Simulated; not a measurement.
# Ta3Ru (Fm-3m): reference runs, part 2 of 2

### 4 Single point, PBEsol (atoms moved at random, drawn with an rms of 0.05 Å)

input.yaml reads:

```yaml
crystal:
  lattice:
    - [0.0, 3.21828661, 3.21828661]
    - [3.21828661, 0.0, 3.21828661]
    - [3.21828661, 3.21828661, 0.0]
  atoms:
    - { symbol: Ta, position: [0.507758, 0.492359, 0.505313] }
    - { symbol: Ta, position: [0.75568, 0.746158, 0.744596] }
    - { symbol: Ta, position: [0.246021, 0.236677, 0.259432] }
    - { symbol: Ru, position: [-0.009803, 0.010222, -0.002992] }
kpoints:
  mp_grid: { grid: [7, 7, 7] }
scf:
  occupations: { method: fermi_dirac, width: 0.05 }
hamiltonian:
  xc: pbesol
  pseudopotentials: { kind: all_electron, lapw: { basis_error: 0.001 } }
output:
  forces: true
  stress: true
  eigenvalues: true
  populations: true
```

Potentials or basis: all-electron LAPW, scalar-relativistic.

Command:

```console
$ dft run input.yaml --threads 2 --pin off --max-ram 8192MiB --backend cpu --events-out ev --progress --plain --runs-dir out
```

The program printed:

```text
Warning: RAYON_NUM_THREADS=2 ignored (pool sized by the plan → 2); use --threads N
Ta: projections on atomic orbitals take those of the free atom 1s2 2s2 2p6 3s2 3p6 3d10 4s2 4p6 4d10 4f14 5s2 5p6 5d3 6s2, of charge +0.00 (hamiltonian.pseudopotentials.projection_atoms)
Ru: projections on atomic orbitals take those of the free atom 1s2 2s2 2p6 3s2 3p6 3d10 4s2 4p6 4d7 5s1, of charge +0.00 (hamiltonian.pseudopotentials.projection_atoms)
LAPW: plane waves up to 8.759 Å⁻¹, error target 1.0e-3 eV per atom; small_component_spin mean_spin; Ru in spheres of 1.363 Å, 26 of its electrons in bands, Dirac shells []; Ta in spheres of 1.372 Å, 43 of its electrons in bands, Dirac shells [] (how accurate: hamiltonian.pseudopotentials.lapw.basis_error, Limitations)
Engine: dft, aarch64-unknown-linux-gnu
Pseudopotentials: kind: all_electron
Pseudopotential: Ta, LAPW, valence charge 43, lapw/all_electron/scalar/gaussian/Ta, Koelling and Harmon's equation, gaussian nucleus
Pseudopotential: Ru, LAPW, valence charge 26, lapw/all_electron/scalar/gaussian/Ru, Koelling and Harmon's equation, gaussian nucleus
Functional definition: PBEsol
  exchange = pbesol_x
  correlation = pbesol_c
Crystal: 4 atoms, lattice volume = 66.666 Å³
Basis set: ecut = 292.2967993565916 eV, 749 PW (Γ), exchange–correlation at level 2
Bands: 93, of which v1, the nominal top of the filled ones, is band 78 counted from 1 (77 counted from 0)
Symmetry: 1 space group operations
Space group: P1 (ITA 1), of the structure as read, at distance tolerance 4.1e-5 Å
k-points: 172 of 343 (time reversal used)
Non-local potential: Ta, projectors of the file, none
Non-local potential: Ru, projectors of the file, none
Initial density: superposition of atomic densities (chi_scale 0.1, normalization cell, long waves kept (reshape's long-wave potential 0.00 eV rms))
Initial wavefunctions: plane waves of lowest kinetic energy (no species holds an atomic orbital)
Functional: x = pbesol(κ = 0.804, μ = 0.12345679012345678), c = pbesol(β = 0.046)
iter 1 solved again at ethr=4.46e-3 eV; its pass at ethr=1.00e-1 eV (dr2=6.91e0 eV) is discarded
SCF iter   1: F=—  HF=-1396566.516177 eV  |F-HF|=—  |Δ(HF+E_count)|=         —  Δρ=7.31e-2  dr2=6.92e0  ethr=4.46e-3  ⟨swp⟩=2.0  Hψ=95818  notcnv=0
preconditioner: auto → Kerker (q_TF=auto, 3.140 Å⁻¹)  [metal: Δε(μ)=0.001 eV  Ē_g=24.337 eV  σ=0.050 eV  W_gap=0.01  n_scr=26 (ndim 8)  ℏωp=42.9 eV  f_vac=0.000  D(μ)=2.26/eV (n_scr^D=14)]
SCF iter   2: F=—  HF=-1396569.113728 eV  |F-HF|=—  |Δ(HF+E_count)|=    2.60e0  Δρ=9.52e-2  dr2=1.41e1  ethr=4.46e-3  ⟨swp⟩=2.6  Hψ=46576  notcnv=0  recentre
[... 18 lines left out ...]
Harris-Foulkes:  -1396563.957856 eV  (|F-HF|=1.09e-8)
Internal energy: -1396563.945095 eV  (E = F + TS)
E sigma→0 (E₀):  -1396563.951475 eV
Entropy (-TS):   -0.012761 eV (-3.190 meV/atom)
Fermi energy:    25.470495 eV
--- Per-component energies (eV) ---
  E_band       = -14609.514925
  E_kinetic    = 1549391.672751
  E_xc         = -29068.689462
  E_electrostatic = -2916886.928384  (all electrons and nuclei)
  E_smearing   = -0.012761  (= −TS)
  E_closure    = 0.000000  (closes the sum)
  E_atoms      = -1396521.574655  (free atoms, spherical and without spin; not in F)
  Σ components = -1396563.957856   (vs F -1396563.957856, Δ=0.00e0)
  Basis errors (estimates in eV, not in F): energy 2.4e-4 per atom: plane waves 2.0e-4 (1.0e-4 summed), levels above the bands 1.9e-98, relativity 4.0e-8, radial functions 4.1e-5, core shells 5.8e-7; eigenvalues (radial functions only) 7.7e-7; not estimated: angular momenta, meshes, grids; target (lapw.basis_error) 1.0e-3; muffin-tin radii Ru 1.363 Å, Ta 1.372 Å
--- Forces (eV/Å), atoms counted from 1 ---
  atom   1  Ta    -0.06377245    -0.68747489    -0.31833739
  atom   2  Ta     0.36746182     0.17619016    -0.24710521
  atom   3  Ta     0.07114632    -0.09483309     0.74138958
  atom   4  Ru    -0.37484061     0.60612603    -0.17594861
  max |Σ_I F_I| component: 8.22e-6 eV/Å
--- Stress (GPa, compression-positive) ---
       -4.720066      -0.252684       0.105049
       -0.252684      -4.446231       0.128998
        0.105049       0.128998      -4.604195
  P = ⅓ Tr σ = -4.5902 GPa (-45.902 kbar)
--- Band table (eV; the first three rows and the last of 172) ---
  k-point 0: bands = ["-369.0296", "-369.0283", "-369.0273", "-369.0266", "-369.0257", "-369.0250", "-368.3841", "-368.3833", "-368.3832", "-244.2587", "-244.2585", "-244.2254", "-244.2223", "-244.2203", "-190.8152", "-190.8149", "-190.8139", "-190.8133", "-190.7997", "-190.7984", "-190.7972", "-190.7955", "-190.7946", "-190.7931", "-190.1770", "-190.1765", "-190.1428", "-190.1420", "-190.1410", "-47.2460", "-42.0626", "-42.0159", "-41.3747", "-17.2749", "-17.2568", "-17.2474", "-8.7271", "-8.7227", "-8.7040", "-8.6872", "-8.6580", "-8.6273", "-7.8390", "-7.8026", "-7.7804", "6.1156", "6.1161", "6.1164", "6.1237", "6.1245", "6.1251", "6.1260", "6.1261", "6.1263", "6.1339", "6.1375", "6.1378", "6.1385", "6.1388", "6.7618", "6.7628", "6.7631", "6.7817", "6.7822", "6.7825", "6.8004", "17.2287", "20.6307", "20.6323", "22.7138", "22.7195", "22.7241", "23.5779", "23.5931", "23.6041", "25.2068", "25.2699", "25.3097", "26.3879", "26.3969", "29.9579", "29.9749", "30.4034", "30.4238", "30.7416", "30.8233", "30.9468", "32.8732", "33.2024", "34.1441", "34.1854", "34.1940", "37.3559"]
  k-point 1: bands = ["-369.0296", "-369.0283", "-369.0273", "-369.0266", "-369.0257", "-369.0250", "-368.3841", "-368.3833", "-368.3832", "-244.2587", "-244.2585", "-244.2254", "-244.2223", "-244.2203", "-190.8152", "-190.8149", "-190.8139", "-190.8133", "-190.7997", "-190.7984", "-190.7972", "-190.7955", "-190.7946", "-190.7931", "-190.1770", "-190.1765", "-190.1428", "-190.1420", "-190.1410", "-47.2459", "-42.0594", "-42.0175", "-41.3766", "-17.2747", "-17.2571", "-17.2477", "-8.7784", "-8.7652", "-8.7403", "-8.6473", "-8.6374", "-8.5508", "-7.8599", "-7.7957", "-7.7733", "6.1158", "6.1164", "6.1167", "6.1242", "6.1249", "6.1253", "6.1254", "6.1256", "6.1257", "6.1346", "6.1368", "6.1371", "6.1377", "6.1387", "6.7615", "6.7627", "6.7630", "6.7813", "6.7817", "6.7824", "6.8002", "17.5737", "20.8478", "20.8503", "22.2831", "22.6343", "22.6377", "23.5331", "23.6362", "23.6415", "25.1088", "25.1551", "25.4287", "26.4555", "26.4638", "29.1198", "29.7042", "29.7991", "29.9666", "29.9936", "30.6530", "30.7062", "33.3858", "33.7977", "34.6837", "34.7318", "34.9434", "36.2867"]
  k-point 2: bands = ["-369.0296", "-369.0283", "-369.0273", "-369.0266", "-369.0257", "-369.0250", "-368.3841", "-368.3833", "-368.3832", "-244.2587", "-244.2585", "-244.2254", "-244.2223", "-244.2203", "-190.8152", "-190.8149", "-190.8139", "-190.8133", "-190.7997", "-190.7984", "-190.7972", "-190.7955", "-190.7946", "-190.7931", "-190.1770", "-190.1765", "-190.1428", "-190.1420", "-190.1410", "-47.2456", "-42.0513", "-42.0221", "-41.3810", "-17.2740", "-17.2579", "-17.2485", "-8.8216", "-8.7957", "-8.7702", "-8.6135", "-8.6090", "-8.5233", "-7.8778", "-7.7794", "-7.7575", "6.1165", "6.1173", "6.1176", "6.1230", "6.1236", "6.1239", "6.1261", "6.1266", "6.1270", "6.1350", "6.1353", "6.1358", "6.1361", "6.1386", "6.7609", "6.7626", "6.7629", "6.7804", "6.7807", "6.7824", "6.7999", "18.5185", "21.4281", "21.4479", "21.8885", "22.5406", "22.5459", "22.8025", "23.5856", "23.6063", "24.6150", "24.6612", "25.7047", "26.7213", "26.7475", "27.1340", "28.7762", "28.9466", "29.6603", "29.7203", "30.2273", "30.3192", "33.1216", "34.5491", "35.5883", "35.6774", "35.7837", "36.5541"]
  k-point 171: bands = ["-369.0296", "-369.0283", "-369.0273", "-369.0266", "-369.0257", "-369.0250", "-368.3841", "-368.3833", "-368.3832", "-244.2587", "-244.2585", "-244.2254", "-244.2223", "-244.2203", "-190.8152", "-190.8149", "-190.8139", "-190.8133", "-190.7997", "-190.7984", "-190.7972", "-190.7955", "-190.7946", "-190.7931", "-190.1770", "-190.1765", "-190.1428", "-190.1420", "-190.1410", "-47.2454", "-42.0354", "-42.0324", "-41.3874", "-17.2764", "-17.2579", "-17.2476", "-8.8734", "-8.8460", "-8.7688", "-8.6115", "-8.5495", "-8.5111", "-7.8341", "-7.7917", "-7.7561", "6.1135", "6.1155", "6.1176", "6.1216", "6.1225", "6.1259", "6.1271", "6.1290", "6.1303", "6.1325", "6.1338", "6.1348", "6.1375", "6.1392", "6.7612", "6.7613", "6.7625", "6.7796", "6.7798", "6.7817", "6.7995", "20.3011", "20.8346", "21.8245", "22.2424", "22.3987", "22.6854", "22.9974", "23.3860", "23.5629", "23.8912", "24.0121", "24.2740", "26.8977", "27.0189", "27.4060", "27.6852", "28.5204", "29.4363", "29.6011", "29.9077", "30.5436", "30.9829", "34.1540", "34.5651", "35.4665", "36.4664", "38.9694"]
--- Löwdin populations: 4 sites ---
  site symbol       q [e]
     0     Ta     73.1287
     1     Ta     72.8043
     2     Ta     72.8045
     3     Ru     43.9396
  spilling = 0.001228 (of n_electrons = 263.000000)
```

populations.tsv:

```text
# site	symbol	l	j	q
# orbitals = lowdin
# n_electrons = 263.000000
# spilling = 0.001228
# projection_atom_Ta: 1s2 2s2 2p6 3s2 3p6 3d10 4s2 4p6 4d10 4f14 5s2 5p6 5d3 6s2
# projection_atom_Ru: 1s2 2s2 2p6 3s2 3p6 3d10 4s2 4p6 4d7 5s1
0	Ta	0_1S	-	1.999999
0	Ta	0_2S	-	1.999975
0	Ta	0_3S	-	1.999688
0	Ta	0_4S	-	1.996782
0	Ta	0_5S	-	1.950149
0	Ta	0_6S	-	0.873604
0	Ta	1_2P	-	6.000000
0	Ta	1_3P	-	5.999996
0	Ta	1_4P	-	5.999792
0	Ta	1_5P	-	5.966897
0	Ta	2_3D	-	9.999999
0	Ta	2_4D	-	9.999944
0	Ta	2_5D	-	4.343954
0	Ta	3_4F	-	13.997913
1	Ta	0_1S	-	1.999999
1	Ta	0_2S	-	1.999978
1	Ta	0_3S	-	1.999725
1	Ta	0_4S	-	1.997146
1	Ta	0_5S	-	1.955067
1	Ta	0_6S	-	0.842464
1	Ta	1_2P	-	6.000000
1	Ta	1_3P	-	5.999998
1	Ta	1_4P	-	5.999892
1	Ta	1_5P	-	5.983905
1	Ta	2_3D	-	9.999999
1	Ta	2_4D	-	9.999955
1	Ta	2_5D	-	4.027354
1	Ta	3_4F	-	13.998770
2	Ta	0_1S	-	1.999999
2	Ta	0_2S	-	1.999978
2	Ta	0_3S	-	1.999724
2	Ta	0_4S	-	1.997143
2	Ta	0_5S	-	1.955029
2	Ta	0_6S	-	0.842481
2	Ta	1_2P	-	6.000000
2	Ta	1_3P	-	5.999998
2	Ta	1_4P	-	5.999892
2	Ta	1_5P	-	5.983839
2	Ta	2_3D	-	9.999999
2	Ta	2_4D	-	9.999954
2	Ta	2_5D	-	4.027721
2	Ta	3_4F	-	13.998766
3	Ru	0_1S	-	1.999996
3	Ru	0_2S	-	1.999846
3	Ru	0_3S	-	1.997398
3	Ru	0_4S	-	1.956819
3	Ru	0_5S	-	0.779963
3	Ru	1_2P	-	5.999999
3	Ru	1_3P	-	5.999935
3	Ru	1_4P	-	5.990537
3	Ru	2_3D	-	9.999981
3	Ru	2_4D	-	7.215153
```

It took 9.9 min on 2 threads of Arm Neoverse V2, shared host; peak memory 2.3 GiB.

Results:

- Free energy: -1396563.9579 eV
- Pressure: -4.6 GPa
- Largest force: 0.760 eV/Å
- Band gap on the k mesh: none (metal or under the smearing width)

Forces in eV/Å, atoms in the order of the input:
```
Ta  -0.064 -0.687 -0.318
Ta   0.367  0.176 -0.247
Ta   0.071 -0.095  0.741
Ru  -0.375  0.606 -0.176
```

Levels at points of the mesh, in eV from the Fermi level:
| k point | band 75 | band 76 | band 77 | band 78 | band 79 | band 80 | band 81 | band 82 |
| --- | --- | --- | --- | --- | --- | --- | --- | --- |
| (0.00, 0.00, 0.00) | -1.87 | -0.26 | -0.20 | -0.16 | 0.92 | 0.93 | 4.49 | 4.50 |

### 5 Overview

| task | cell | cutoff (eV) | gap on the mesh (eV) | pressure (GPa) |
| --- | --- | --- | --- | --- |
| single point | as given | 280 | none | -5.1 |
| equation of state | as given | - | - | - |
| single point | atoms moved at random, drawn with an rms of 0.05 Å | 292 | none | -4.6 |

Alike in all rows: level PBEsol; potentials or basis all-electron LAPW, scalar-relativistic; no spin polarisation; k mesh 7 × 7 × 7; smearing fermi-dirac 0.05 eV; basis error allowed 0.001 eV/atom.

Compare energies only between runs with the same functional and basis.
